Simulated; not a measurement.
# TaAl3: under pressure, part 3 of 4

The task, for TaAl3: put it under pressure.

DFT LDA, scalar-relativistic, plane waves, PAW. The steps go on from the part before.

## (5) Relaxing at 15 GPa

What is minimised here is the enthalpy; the energy can go up as the cell is squeezed.

Input file input.yaml:

```yaml
crystal:
  lattice:
    - [-1.8783628977, 1.8783628977, 4.1746028432]
    - [1.8783628977, -1.8783628977, 4.1746028432]
    - [1.8783628977, 1.8783628977, -4.1746028432]
  atoms:
    - { symbol: Ta, position: [0.5, 0.5, 0.0] }
    - { symbol: Al, position: [0.0, 0.0, 0.0] }
    - { symbol: Al, position: [0.75, 0.25, 0.5] }
    - { symbol: Al, position: [0.25, 0.75, 0.5] }
basis:
  ecutwfc: 420
kpoints:
  mp_grid: { grid: [16, 16, 16] }
hamiltonian:
  xc: lda
scf:
  occupations: { method: fermi_dirac, width: 0.15 }
output:
  forces: true
  stress: true
  eigenvalues: true
relax:
  adjacent_minimum: "off"
  f_tol: 0.001
  max_steps: 60
  cell: { stress_tol: 0.02, p_target: 15.0 }
```

Launch:

```sh
> dft run input.yaml --threads 1 --pin off --max-ram 3072MiB --backend cpu --events-out ev --progress --plain --runs-dir out
```

Output:

```text
Warning: RAYON_NUM_THREADS=1 ignored (pool sized by the plan → 1); use --threads N
band count auto-derived: 16 (N_el = 22.0; filled up to band 11; 15 by the electrons, moments and atoms)
[... 7 set-up lines as earlier in the session ...]
Crystal: 4 atoms, lattice volume = 58.916 Å³
Basis set: ecut = 420 eV, 1177 PW (Γ)
Bands: 16, of which v1, the nominal top of the filled ones, is band 11 counted from 1 (10 counted from 0)
[... 2 set-up lines as earlier in the session ...]
k-points: 349 of 4096
[... 10 set-up lines as earlier in the session ...]
SCF iter   1: F=—  HF=-11222.568158 eV  |F-HF|=—  |Δ(HF+E_count)|=         —  Δρ=5.46e-3  dr2=3.04e-2  ethr=1.77e-3  ⟨swp⟩=5.5  Hψ=32414  notcnv=0
preconditioner: auto → Kerker (q_TF=auto, 2.315 Å⁻¹)  [metal: Δε(μ)=0.046 eV  Ē_g=6.845 eV  σ=0.150 eV  W_gap=0.08  n_scr=10 (ndim 8)  ℏωp=18.1 eV  f_vac=0.000  D(μ)=0.62/eV (n_scr^D=0)]
SCF iter   2: F=—  HF=-11222.562448 eV  |F-HF|=—  |Δ(HF+E_count)|=   5.71e-3  Δρ=2.53e-3  dr2=4.20e-3  ethr=1.38e-4  ⟨swp⟩=1.0  Hψ=8406  notcnv=0
SCF iter   3: F=—  HF=-11222.561457 eV  |F-HF|=—  |Δ(HF+E_count)|=   9.91e-4  Δρ=8.06e-4  dr2=3.86e-4  ethr=1.91e-5  ⟨swp⟩=1.7  Hψ=6206  notcnv=0
SCF iter   4: F=—  HF=-11222.561338 eV  |F-HF|=—  |Δ(HF+E_count)|=   1.19e-4  Δρ=1.17e-4  dr2=1.10e-5  ethr=1.76e-6  ⟨swp⟩=2.4  Hψ=7916  notcnv=0
SCF iter   5: F=—  HF=-11222.561335 eV  |F-HF|=—  |Δ(HF+E_count)|=   3.12e-6  Δρ=1.50e-5  dr2=1.20e-7  ethr=5.02e-8  ⟨swp⟩=2.1  Hψ=7700  notcnv=0
SCF iter   6: F=-11222.561335 eV  HF=-11222.561335 eV  |F-HF|=2.64e-10  |Δ(HF+E_count)|=   1.65e-8  Δρ=1.65e-6  dr2=1.30e-9  ethr=4.55e-10  ⟨swp⟩=5.1  Hψ=24016  notcnv=0
SCF 1 converged in 6 iterations: F = -11222.561335 eV  dr2 = 1.30e-9
relax step   1: F+E_penalty+E_count = -11222.56133470 eV  Δ(F+E_penalty+E_count) = +0.000e0 eV  max|allowed force component| = 3.123e-17 eV/Å  Δτ_max = 0.0000 Å  P = +5.000 GPa  Ω = 58.916 Å³  (6 SCF iters, dr2 threshold 1.00e-7 eV, accepted)
Crystal: 4 atoms, lattice volume = 53.438 Å³
Basis set: ecut = 420 eV, 1033 PW (Γ)
[... 2 set-up lines as earlier in the session ...]
iter 1 solved again at ethr=1.17e-4 eV; its pass at ethr=3.10e-3 eV (dr2=2.58e-2 eV) is discarded
SCF iter   1: F=—  HF=-11222.090816 eV  |F-HF|=—  |Δ(HF+E_count)|=         —  Δρ=4.90e-3  dr2=2.41e-2  ethr=1.17e-4  ⟨swp⟩=1.0  Hψ=36458  notcnv=0
preconditioner: auto → Kerker (q_TF=auto, 2.353 Å⁻¹)  [metal: Δε(μ)=0.033 eV  Ē_g=7.379 eV  σ=0.150 eV  W_gap=0.05  n_scr=10 (ndim 8)  ℏωp=19.0 eV  f_vac=0.000  D(μ)=0.49/eV (n_scr^D=0)]
SCF iter   2: F=—  HF=-11222.082931 eV  |F-HF|=—  |Δ(HF+E_count)|=   7.88e-3  Δρ=2.66e-3  dr2=5.83e-3  ethr=1.09e-4  ⟨swp⟩=1.3  Hψ=5997  notcnv=0
SCF iter   3: F=—  HF=-11222.079763 eV  |F-HF|=—  |Δ(HF+E_count)|=   3.17e-3  Δρ=6.22e-4  dr2=2.20e-4  ethr=2.65e-5  ⟨swp⟩=2.5  Hψ=7575  notcnv=0
SCF iter   4: F=—  HF=-11222.079665 eV  |F-HF|=—  |Δ(HF+E_count)|=   9.74e-5  Δρ=1.33e-4  dr2=9.68e-6  ethr=9.98e-7  ⟨swp⟩=2.3  Hψ=7852  notcnv=0
SCF iter   5: F=-11222.079661 eV  HF=-11222.079661 eV  |F-HF|=1.78e-8  |Δ(HF+E_count)|=   4.15e-6  Δρ=9.61e-6  dr2=3.85e-8  ethr=1.82e-9  ⟨swp⟩=4.3  Hψ=27157  notcnv=0
SCF 2 converged in 5 iterations: F = -11222.079661 eV  dr2 = 3.85e-8
relax step   2: F+E_penalty+E_count = -11222.07966123 eV  Δ(F+E_penalty+E_count) = +4.817e-1 eV  max|allowed force component| = 6.939e-18 eV/Å  Δτ_max = 0.0000 Å  P = +24.354 GPa  Ω = 53.438 Å³  energy of the carried Pulay correction = +2.508e-3 eV  (5 SCF iters, dr2 threshold 4.00e-7 eV, accepted)
Crystal: 4 atoms, lattice volume = 55.954 Å³
Basis set: ecut = 420 eV, 1073 PW (Γ)
iter 1 solved again at ethr=3.07e-5 eV; its pass at ethr=3.10e-3 eV (dr2=6.75e-3 eV) is discarded
SCF iter   1: F=—  HF=-11222.389944 eV  |F-HF|=—  |Δ(HF+E_count)|=         —  Δρ=2.62e-3  dr2=6.63e-3  ethr=3.07e-5  ⟨swp⟩=1.0  Hψ=39390  notcnv=0
preconditioner: auto → Kerker (q_TF=auto, 2.335 Å⁻¹)  [metal: Δε(μ)=0.026 eV  Ē_g=7.147 eV  σ=0.150 eV  W_gap=0.04  n_scr=10 (ndim 8)  ℏωp=18.6 eV  f_vac=0.000  D(μ)=0.59/eV (n_scr^D=0)]
SCF iter   2: F=—  HF=-11222.387841 eV  |F-HF|=—  |Δ(HF+E_count)|=   2.10e-3  Δρ=1.42e-3  dr2=1.61e-3  ethr=3.01e-5  ⟨swp⟩=1.3  Hψ=5993  notcnv=0
SCF iter   3: F=—  HF=-11222.386974 eV  |F-HF|=—  |Δ(HF+E_count)|=   8.67e-4  Δρ=3.31e-4  dr2=7.73e-5  ethr=7.34e-6  ⟨swp⟩=2.3  Hψ=7981  notcnv=0
SCF iter   4: F=—  HF=-11222.386941 eV  |F-HF|=—  |Δ(HF+E_count)|=   3.29e-5  Δρ=8.18e-5  dr2=4.14e-6  ethr=3.51e-7  ⟨swp⟩=2.2  Hψ=7669  notcnv=0
SCF iter   5: F=-11222.386939 eV  HF=-11222.386939 eV  |F-HF|=1.69e-8  |Δ(HF+E_count)|=   1.78e-6  Δρ=7.54e-6  dr2=3.05e-8  ethr=1.82e-9  ⟨swp⟩=6.1  Hψ=25597  notcnv=0
SCF 3 converged in 5 iterations: F = -11222.386939 eV  dr2 = 3.05e-8
relax step   3: F+E_penalty+E_count = -11222.38693924 eV  Δ(F+E_penalty+E_count) = -3.073e-1 eV  max|allowed force component| = 1.388e-17 eV/Å  Δτ_max = 0.0000 Å  P = +14.387 GPa  Ω = 55.954 Å³  energy of the carried Pulay correction = +1.308e-3 eV  (5 SCF iters, dr2 threshold 4.00e-7 eV, accepted)
Crystal: 4 atoms, lattice volume = 55.793 Å³
iter 1 solved again at ethr=9.98e-8 eV; its pass at ethr=3.10e-3 eV (dr2=2.19e-5 eV) is discarded
SCF iter   1: F=—  HF=-11222.372366 eV  |F-HF|=—  |Δ(HF+E_count)|=         —  Δρ=1.74e-4  dr2=2.65e-5  ethr=9.98e-8  ⟨swp⟩=2.0  Hψ=33835  notcnv=0
preconditioner: auto → Kerker (q_TF=auto, 2.336 Å⁻¹)  [metal: Δε(μ)=0.031 eV  Ē_g=7.158 eV  σ=0.150 eV  W_gap=0.05  n_scr=10 (ndim 8)  ℏωp=18.6 eV  f_vac=0.000  D(μ)=0.56/eV (n_scr^D=0)]
SCF iter   2: F=—  HF=-11222.372358 eV  |F-HF|=—  |Δ(HF+E_count)|=   8.49e-6  Δρ=9.47e-5  dr2=6.85e-6  ethr=9.98e-8  ⟨swp⟩=1.6  Hψ=6423  notcnv=0
SCF iter   3: F=-11222.372354 eV  HF=-11222.372354 eV  |F-HF|=1.96e-7  |Δ(HF+E_count)|=   3.56e-6  Δρ=1.98e-5  dr2=2.89e-7  ethr=1.82e-9  ⟨swp⟩=3.4  Hψ=23857  notcnv=0
SCF 4 converged in 3 iterations: F = -11222.372354 eV  dr2 = 2.89e-7
relax step   4: F+E_penalty+E_count = -11222.37235412 eV  Δ(F+E_penalty+E_count) = +1.459e-2 eV  max|allowed force component| = 1.388e-17 eV/Å  Δτ_max = 0.0000 Å  P = +14.960 GPa  Ω = 55.793 Å³  energy of the carried Pulay correction = +1.384e-3 eV  (3 SCF iters, dr2 threshold 4.00e-7 eV, accepted)
Crystal: 4 atoms, lattice volume = 55.782 Å³
iter 1 solved again at ethr=3.25e-9 eV; its pass at ethr=3.10e-3 eV (dr2=7.16e-7 eV) is discarded
SCF iter   1: F=—  HF=-11222.371321 eV  |F-HF|=—  |Δ(HF+E_count)|=         —  Δρ=3.11e-5  dr2=7.84e-7  ethr=3.25e-9  ⟨swp⟩=2.0  Hψ=33829  notcnv=0
preconditioner: auto → Kerker (q_TF=auto, 2.336 Å⁻¹)  [metal: Δε(μ)=0.030 eV  Ē_g=7.159 eV  σ=0.150 eV  W_gap=0.05  n_scr=10 (ndim 8)  ℏωp=18.6 eV  f_vac=0.000  D(μ)=0.56/eV (n_scr^D=0)]
SCF iter   2: F=—  HF=-11222.371320 eV  |F-HF|=—  |Δ(HF+E_count)|=   2.04e-7  Δρ=1.91e-5  dr2=2.60e-7  ethr=3.25e-9  ⟨swp⟩=1.0  Hψ=5584  notcnv=0
SCF iter   3: F=—  HF=-11222.371320 eV  |F-HF|=—  |Δ(HF+E_count)|=   1.21e-7  Δρ=3.61e-6  dr2=1.08e-8  ethr=1.18e-9  ⟨swp⟩=2.1  Hψ=7979  notcnv=0
SCF iter   4: F=-11222.371320 eV  HF=-11222.371320 eV  |F-HF|=2.24e-10  |Δ(HF+E_count)|=   4.75e-9  Δρ=7.16e-7  dr2=3.05e-10  ethr=4.51e-11  ⟨swp⟩=4.0  Hψ=17173  notcnv=0
SCF 5 converged in 4 iterations: F = -11222.371320 eV  dr2 = 3.05e-10
relax step   5: F+E_penalty+E_count = -11222.37132035 eV  Δ(F+E_penalty+E_count) = +1.034e-3 eV  max|allowed force component| = 1.214e-17 eV/Å  Δτ_max = 0.0000 Å  P = +15.001 GPa  Ω = 55.782 Å³  energy of the carried Pulay correction = +1.389e-3 eV  (4 SCF iters, dr2 threshold 9.91e-9 eV, accepted)
[... 1 set-up line as earlier in the session ...]
iter 1 solved again at ethr=7.89e-8 eV; its pass at ethr=3.10e-3 eV (dr2=1.74e-5 eV) is discarded
SCF iter   1: F=—  HF=-11222.370344 eV  |F-HF|=—  |Δ(HF+E_count)|=         —  Δρ=4.74e-5  dr2=1.23e-7  ethr=7.89e-8  ⟨swp⟩=3.0  Hψ=48172  notcnv=0
SCF iter   2: F=—  HF=-11222.370344 eV  |F-HF|=—  |Δ(HF+E_count)|=   3.30e-7  Δρ=2.48e-5  dr2=3.14e-8  ethr=5.61e-10  ⟨swp⟩=2.3  Hψ=8188  notcnv=0
SCF iter   3: F=—  HF=-11222.370344 eV  |F-HF|=—  |Δ(HF+E_count)|=   9.57e-8  Δρ=1.41e-6  dr2=3.07e-10  ethr=1.43e-10  ⟨swp⟩=2.1  Hψ=8067  notcnv=0
SCF iter   4: F=—  HF=-11222.370344 eV  |F-HF|=—  |Δ(HF+E_count)|=  2.71e-10  Δρ=2.52e-7  dr2=1.49e-11  ethr=1.40e-12  ⟨swp⟩=2.0  Hψ=9079  notcnv=0
SCF iter   5: F=-11222.370344 eV  HF=-11222.370344 eV  |F-HF|=3.64e-12  |Δ(HF+E_count)|=  1.82e-12  Δρ=3.31e-8  dr2=6.05e-13  ethr=1.00e-12  ⟨swp⟩=5.1  Hψ=20155  notcnv=0
SCF 6 converged in 5 iterations: F = -11222.370344 eV  dr2 = 6.05e-13
relax step   6: F+E_penalty+E_count = -11222.37034417 eV  Δ(F+E_penalty+E_count) = +9.762e-4 eV  max|allowed force component| = 1.561e-17 eV/Å  Δτ_max = 0.0000 Å  P = +14.959 GPa  Ω = 55.782 Å³  stress off target by 4.31e-2 GPa  SCF on the basis re-selected at this cell (its energy is not comparable with the rows above)  (5 SCF iters)
basis re-selected at this cell: Δ(F+E_penalty+E_count) = +9.762e-4 eV, ΔP = -0.041 GPa vs the last step (what re-selecting the basis moved, of the pressure what is left beyond the Pulay correction that the steps carried, after the strain that the cell walked since its last selection, with what the two solves' SCF thresholds leave and, on support functions, any second-order correction that the steps lacked; it is no measure of the basis error at this ecutwfc). This SCF's stress stands 4.31e-2 GPa from its target on what of the cell is left free (relax.cell.stress_tol is 2.00e-2 GPa) and its largest allowed force component is 1.56e-17 eV/Å (relax.f_tol is 1.00e-3 eV/Å): not within both, so this SCF does not close the relaxation
Crystal: 4 atoms, lattice volume = 55.771 Å³
iter 1 solved again at ethr=5.12e-10 eV; its pass at ethr=3.10e-3 eV (dr2=1.13e-7 eV) is discarded
SCF iter   1: F=—  HF=-11222.369312 eV  |F-HF|=—  |Δ(HF+E_count)|=         —  Δρ=1.03e-5  dr2=1.22e-7  ethr=5.12e-10  ⟨swp⟩=2.0  Hψ=33824  notcnv=0
preconditioner: auto → Kerker (q_TF=auto, 2.336 Å⁻¹)  [metal: Δε(μ)=0.030 eV  Ē_g=7.160 eV  σ=0.150 eV  W_gap=0.05  n_scr=10 (ndim 8)  ℏωp=18.6 eV  f_vac=0.000  D(μ)=0.56/eV (n_scr^D=0)]
SCF iter   2: F=—  HF=-11222.369312 eV  |F-HF|=—  |Δ(HF+E_count)|=   3.65e-8  Δρ=5.32e-6  dr2=2.59e-8  ethr=5.12e-10  ⟨swp⟩=1.7  Hψ=6323  notcnv=0
SCF iter   3: F=-11222.369311 eV  HF=-11222.369311 eV  |F-HF|=1.12e-9  |Δ(HF+E_count)|=   1.43e-8  Δρ=1.45e-6  dr2=1.59e-9  ethr=2.11e-11  ⟨swp⟩=3.3  Hψ=19561  notcnv=0
SCF 7 converged in 3 iterations: F = -11222.369311 eV  dr2 = 1.59e-9
relax step   7: F+E_penalty+E_count = -11222.36931149 eV  Δ(F+E_penalty+E_count) = +1.033e-3 eV  max|allowed force component| = 2.255e-17 eV/Å  Δτ_max = 0.0000 Å  P = +14.999 GPa  Ω = 55.771 Å³  energy of the carried Pulay correction = +4.993e-6 eV  (3 SCF iters, dr2 threshold 4.64e-9 eV, accepted)
iter 1 solved again at ethr=7.71e-8 eV; its pass at ethr=3.10e-3 eV (dr2=1.70e-5 eV) is discarded
SCF iter   1: F=—  HF=-11222.369307 eV  |F-HF|=—  |Δ(HF+E_count)|=         —  Δρ=1.57e-6  dr2=2.07e-9  ethr=7.71e-8  ⟨swp⟩=3.0  Hψ=48171  notcnv=0
eigensolver tolerance schedule: the retry pair's looser diagonalisation over-reported the residual by 8207.59 of it (diagonalisation noise at 0.26 of the residual, at the tolerance the schedule requests for it); recorded, not acted on — ethr = c·dr2/N_el stays at c = 1.0e-1
SCF iter   2: F=—  HF=-11222.369307 eV  |F-HF|=—  |Δ(HF+E_count)|=   4.47e-7  Δρ=9.51e-7  dr2=5.03e-10  ethr=9.39e-12  ⟨swp⟩=2.6  Hψ=10139  notcnv=0
SCF iter   3: F=—  HF=-11222.369307 eV  |F-HF|=—  |Δ(HF+E_count)|=  2.13e-10  Δρ=3.18e-7  dr2=8.99e-11  ethr=2.29e-12  ⟨swp⟩=1.5  Hψ=6804  notcnv=0
SCF iter   4: F=-11222.369307 eV  HF=-11222.369307 eV  |F-HF|=3.64e-12  |Δ(HF+E_count)|=  3.82e-11  Δρ=5.42e-8  dr2=2.65e-12  ethr=1.00e-12  ⟨swp⟩=4.8  Hψ=23859  notcnv=0
SCF 8 converged in 4 iterations: F = -11222.369307 eV  dr2 = 2.65e-12
relax step   8: F+E_penalty+E_count = -11222.36930735 eV  Δ(F+E_penalty+E_count) = +4.145e-6 eV  max|allowed force component| = 1.995e-17 eV/Å  Δτ_max = 0.0000 Å  P = +14.999 GPa  Ω = 55.771 Å³  stress off target by 6.77e-4 GPa  SCF on the basis re-selected at this cell (its energy is not comparable with the rows above)  (4 SCF iters)
basis re-selected at this cell: Δ(F+E_penalty+E_count) = +4.145e-6 eV, ΔP = -0.000 GPa vs the last step (what re-selecting the basis moved, of the pressure what is left beyond the Pulay correction that the steps carried, after the strain that the cell walked since its last selection, with what the two solves' SCF thresholds leave and, on support functions, any second-order correction that the steps lacked; it is no measure of the basis error at this ecutwfc). This SCF's stress stands 6.77e-4 GPa from its target on what of the cell is left free (relax.cell.stress_tol is 2.00e-2 GPa) and its largest allowed force component is 1.99e-17 eV/Å (relax.f_tol is 1.00e-3 eV/Å): within both
SCF converged after 4 iterations
Free energy (F): -11222.369307 eV
Harris-Foulkes:  -11222.369307 eV  (|F-HF|=3.64e-12)
Internal energy: -11222.323792 eV  (E = F + TS)
E sigma→0 (E₀):  -11222.346550 eV
Entropy (-TS):   -0.045515 eV (-11.379 meV/atom)
Fermi energy:    13.292823 eV
--- Per-component energies (eV) ---
  E_band       = -105.546760
  E_kinetic    = 450.373192
  E_local      = -905.351116  (includes V_loc(G=0)·N_el)
  E_nonlocal   = 57.009293
  E_hartree    = 362.808215
  E_xc         = -341.185093
  E_vxc        = -299.927473  (∫ρ·V_xc dr)
  E_paw        = -9481.599171  (= ΣΔE_a)
  E_vpaw       = -133.267164  (= ΣTr[D̂ρ^β])
  E_aug_tail   = 0.000130  (compensation charges beyond the density's cutoff)
  E_ewald      = -1364.805294
  E_core_change = 0.426052  (= ΣΔE_core)
  E_smearing   = -0.045515  (= −TS)
  E_closure    = 0.000000  (closes the sum)
  Σ components = -11222.369307   (vs F -11222.369307, Δ=0.00e0)
--- Forces (eV/Å), atoms counted from 1 ---
  atom   1  Ta    -0.00000000     0.00000000     0.00000000
  atom   2  Al    -0.00000000     0.00000000     0.00000000
  atom   3  Al     0.00000000     0.00000000     0.00000000
  atom   4  Al    -0.00000000     0.00000000     0.00000000
  max |Σ_I F_I| component: 4.51e-17 eV/Å
--- Stress (GPa, compression-positive) ---
       14.999323      -0.000000      -0.000000
       -0.000000      14.999323       0.000000
       -0.000000       0.000000      14.999465
  P = ⅓ Tr σ = 14.9994 GPa (149.994 kbar)
--- Band table (eV; the first three rows and the last of 349) ---
  k-point 0: bands = ["-53.9662", "-20.6690", "-20.6690", "-20.4982", "1.6396", "8.9611", "9.9624", "10.1239", "10.7745", "10.7745", "13.3909", "14.8397", "14.8397", "15.3450", "15.5839", "18.3299"]
  k-point 1: bands = ["-53.9661", "-20.6723", "-20.6717", "-20.4977", "1.7384", "9.0514", "9.8122", "9.9524", "10.5323", "11.1212", "12.8637", "14.9538", "15.0144", "15.2512", "15.9416", "18.4998"]
  k-point 2: bands = ["-53.9657", "-20.6816", "-20.6794", "-20.4965", "2.0310", "9.3143", "9.3907", "9.9338", "9.9707", "11.5918", "11.8381", "15.1013", "15.1978", "15.2558", "16.8195", "18.5920"]
  k-point 348: bands = ["-53.9661", "-20.6698", "-20.6698", "-20.5089", "3.9710", "4.0816", "9.4229", "11.7916", "11.9361", "11.9361", "13.1259", "13.1259", "13.6405", "16.3479", "19.0044", "19.3047"]
--- Relaxed structure (6 steps of the walk, 6 accepted, 2 SCFs on fresh bases) ---
  F+E_penalty+E_count = -11222.36930735 eV   max|allowed force component| = 1.995e-17 eV/Å   (the final SCF, on the basis selected at the relaxed cell)
  cell:  # Å, volume = 55.7706 Å³
    - [-1.844996088230581, 1.844996088230581, 4.0959453282387415]
    - [1.844996088230581, -1.844996088230581, 4.0959453282387415]
    - [1.844996088230581, 1.844996088230581, -4.0959453282387415]
  atoms:
    - { symbol: Ta, position: [0.49999999999999994, 0.49999999999999994, -6.455037629260884e-33] }
    - { symbol: Al, position: [7.38583963025419e-34, 7.129384358861659e-33, 7.966634766576316e-33] }
    - { symbol: Al, position: [0.75, 0.24999999999999994, 0.49999999999999994] }
    - { symbol: Al, position: [0.24999999999999994, 0.75, 0.49999999999999994] }
```

It took 2.7 min on 1 thread of Arm Neoverse V1, shared host; peak memory 0.56 GiB.

Step by step:

```
step  E - E(step 1) (eV/cell)  largest force component (eV/Å)  pressure (GPa)  volume (Å³)
   1                   0.0000                          0.0000            5.00        58.92
   2                   0.4817                          0.0000           24.35        53.44
   3                   0.1744                          0.0000           14.39        55.95
   4                   0.1890                          0.0000           14.96        55.79
   5                   0.1900                          0.0000           15.00        55.78
   6                   0.1910                          0.0000           14.96        55.78
   7                   0.1920                          0.0000           15.00        55.77
   8                   0.1920                          0.0000           15.00        55.77
```

Step 1 is the start. Steps 6, 8 each repeat the geometry before them on a plane-wave basis chosen anew, so the energy can jump there without any move.

Lengths and angles in the start's conventional setting:

«Before» is this run's own start.

|  | before | after | change |
| --- | --- | --- | --- |
| a (Å) | 3.757 | 3.690 | -1.8 % |
| b (Å) | 3.757 | 3.690 | -1.8 % |
| c (Å) | 8.349 | 8.192 | -1.9 % |
| volume (Å³/atom) | 14.73 | 13.94 | -5.3 % |
| shortest distance (Å) | 2.656 | 2.609 | -1.8 % |
| space group (0.01 Å) | I4/mmm | I4/mmm | same |

Forces and stress were held to the start's 16 operations: a distortion of lower symmetry was not tested.

## (6) Phonons at Γ at 15 GPa

Input file input.yaml:

```yaml
crystal:
  lattice:
    - [-1.8449960882, 1.8449960882, 4.0959453282]
    - [1.8449960882, -1.8449960882, 4.0959453282]
    - [1.8449960882, 1.8449960882, -4.0959453282]
  atoms:
    - { symbol: Ta, position: [0.5, 0.5, 0.0] }
    - { symbol: Al, position: [0.0, 0.0, 0.0] }
    - { symbol: Al, position: [0.75, 0.25, 0.5] }
    - { symbol: Al, position: [0.25, 0.75, 0.5] }
basis:
  ecutwfc: 420
kpoints:
  mp_grid: { grid: [16, 16, 16] }
hamiltonian:
  xc: lda
scf:
  occupations: { method: fermi_dirac, width: 0.15 }
output:
  eigenvalues: true
phonons:
  method: dfpt
  eigenvectors: true
```

Launch:

```sh
> dft run input.yaml --threads 1 --pin off --max-ram 3072MiB --backend cpu --events-out ev --progress --plain --runs-dir out
```

Output:

```text
Warning: RAYON_NUM_THREADS=1 ignored (pool sized by the plan → 1); use --threads N
band count auto-derived: 16 (N_el = 22.0; filled up to band 11; 15 by the electrons, moments and atoms)
zone centre: on kpoints.mp_grid the ground state, and the responses unless they are solved on pairs of k-points, stand on 621 of the mesh's 4096 k-points, reduced under 4 symmetry operations, with k and −k counted as one. Each operation leaves every solved displacement unchanged or reverses it
[... 7 set-up lines as earlier in the session ...]
Crystal: 4 atoms, lattice volume = 55.771 Å³
Basis set: ecut = 420 eV, 1073 PW (Γ), exchange–correlation on 72×72×72 points (8 copies of the dense FFT grid, shifted against one another)
Bands: 16, of which v1, the nominal top of the filled ones, is band 11 counted from 1 (10 counted from 0)
[... 1 set-up line as earlier in the session ...]
k-points: 621 of 4096 (irreducible under 4 space group operations, time reversal used)
[... 10 set-up lines as earlier in the session ...]
SCF iter   1: F=—  HF=-11222.375304 eV  |F-HF|=—  |Δ(HF+E_count)|=         —  Δρ=5.46e-3  dr2=2.57e-2  ethr=1.77e-3  ⟨swp⟩=5.6  Hψ=58162  notcnv=0
preconditioner: auto → Kerker (q_TF=auto, 2.336 Å⁻¹)  [metal: Δε(μ)=0.034 eV  Ē_g=7.147 eV  σ=0.150 eV  W_gap=0.06  n_scr=10 (ndim 8)  ℏωp=18.6 eV  f_vac=0.000  D(μ)=0.54/eV (n_scr^D=0)]
SCF iter   2: F=—  HF=-11222.370397 eV  |F-HF|=—  |Δ(HF+E_count)|=   4.91e-3  Δρ=2.63e-3  dr2=4.02e-3  ethr=1.17e-4  ⟨swp⟩=1.0  Hψ=14911  notcnv=0
SCF iter   3: F=—  HF=-11222.369411 eV  |F-HF|=—  |Δ(HF+E_count)|=   9.87e-4  Δρ=7.58e-4  dr2=3.12e-4  ethr=1.83e-5  ⟨swp⟩=1.8  Hψ=11383  notcnv=0
SCF iter   4: F=—  HF=-11222.369311 eV  |F-HF|=—  |Δ(HF+E_count)|=   1.00e-4  Δρ=1.12e-4  dr2=8.90e-6  ethr=1.42e-6  ⟨swp⟩=2.2  Hψ=13938  notcnv=0
SCF iter   5: F=—  HF=-11222.369309 eV  |F-HF|=—  |Δ(HF+E_count)|=   1.97e-6  Δρ=1.25e-5  dr2=5.29e-8  ethr=4.04e-8  ⟨swp⟩=2.2  Hψ=13577  notcnv=0
SCF iter   6: F=—  HF=-11222.369308 eV  |F-HF|=—  |Δ(HF+E_count)|=   2.26e-7  Δρ=1.51e-6  dr2=1.07e-9  ethr=2.40e-10  ⟨swp⟩=2.3  Hψ=16143  notcnv=0
SCF iter   7: F=—  HF=-11222.369308 eV  |F-HF|=—  |Δ(HF+E_count)|=  1.24e-10  Δρ=2.16e-7  dr2=2.69e-11  ethr=4.86e-12  ⟨swp⟩=2.3  Hψ=14422  notcnv=0
SCF iter   8: F=-11222.369308 eV  HF=-11222.369308 eV  |F-HF|=3.64e-12  |Δ(HF+E_count)|=  9.09e-12  Δρ=3.23e-8  dr2=9.61e-13  ethr=1.00e-12  ⟨swp⟩=5.1  Hψ=38130  notcnv=0
the search or the solves at the SCF's close seem to have found levels that the self-consistency loop had missed (the run counts 2). By its estimate they hold under 1e-12 electrons; where the run keeps them, the occupations were computed again with them
SCF 1 converged in 8 iterations: F = -11222.369308 eV  dr2 = 9.61e-13
DFPT response loops at Γ: preconditioner auto → Kerker (q_TF=auto, 2.336 Å⁻¹) (partly filled bands, converged f_vac=0.000); β = 1.00, the filter's whole step (`scf.mixing.beta` (0.50) is not read by the response loops under this deck's `scf.mixing.preconditioner`; to damp them name `kerker` or `kerker_dos`, under which they read `scf.mixing.beta`, and type it under 1.00, their step now; both keys bind the ground state too); Broyden in place of MSR1
```

It took 6.9 min on 1 thread of Arm Neoverse V1, shared host.

The run hit its time limit, so its numbers aren't used.

[end of part 3 of 4]
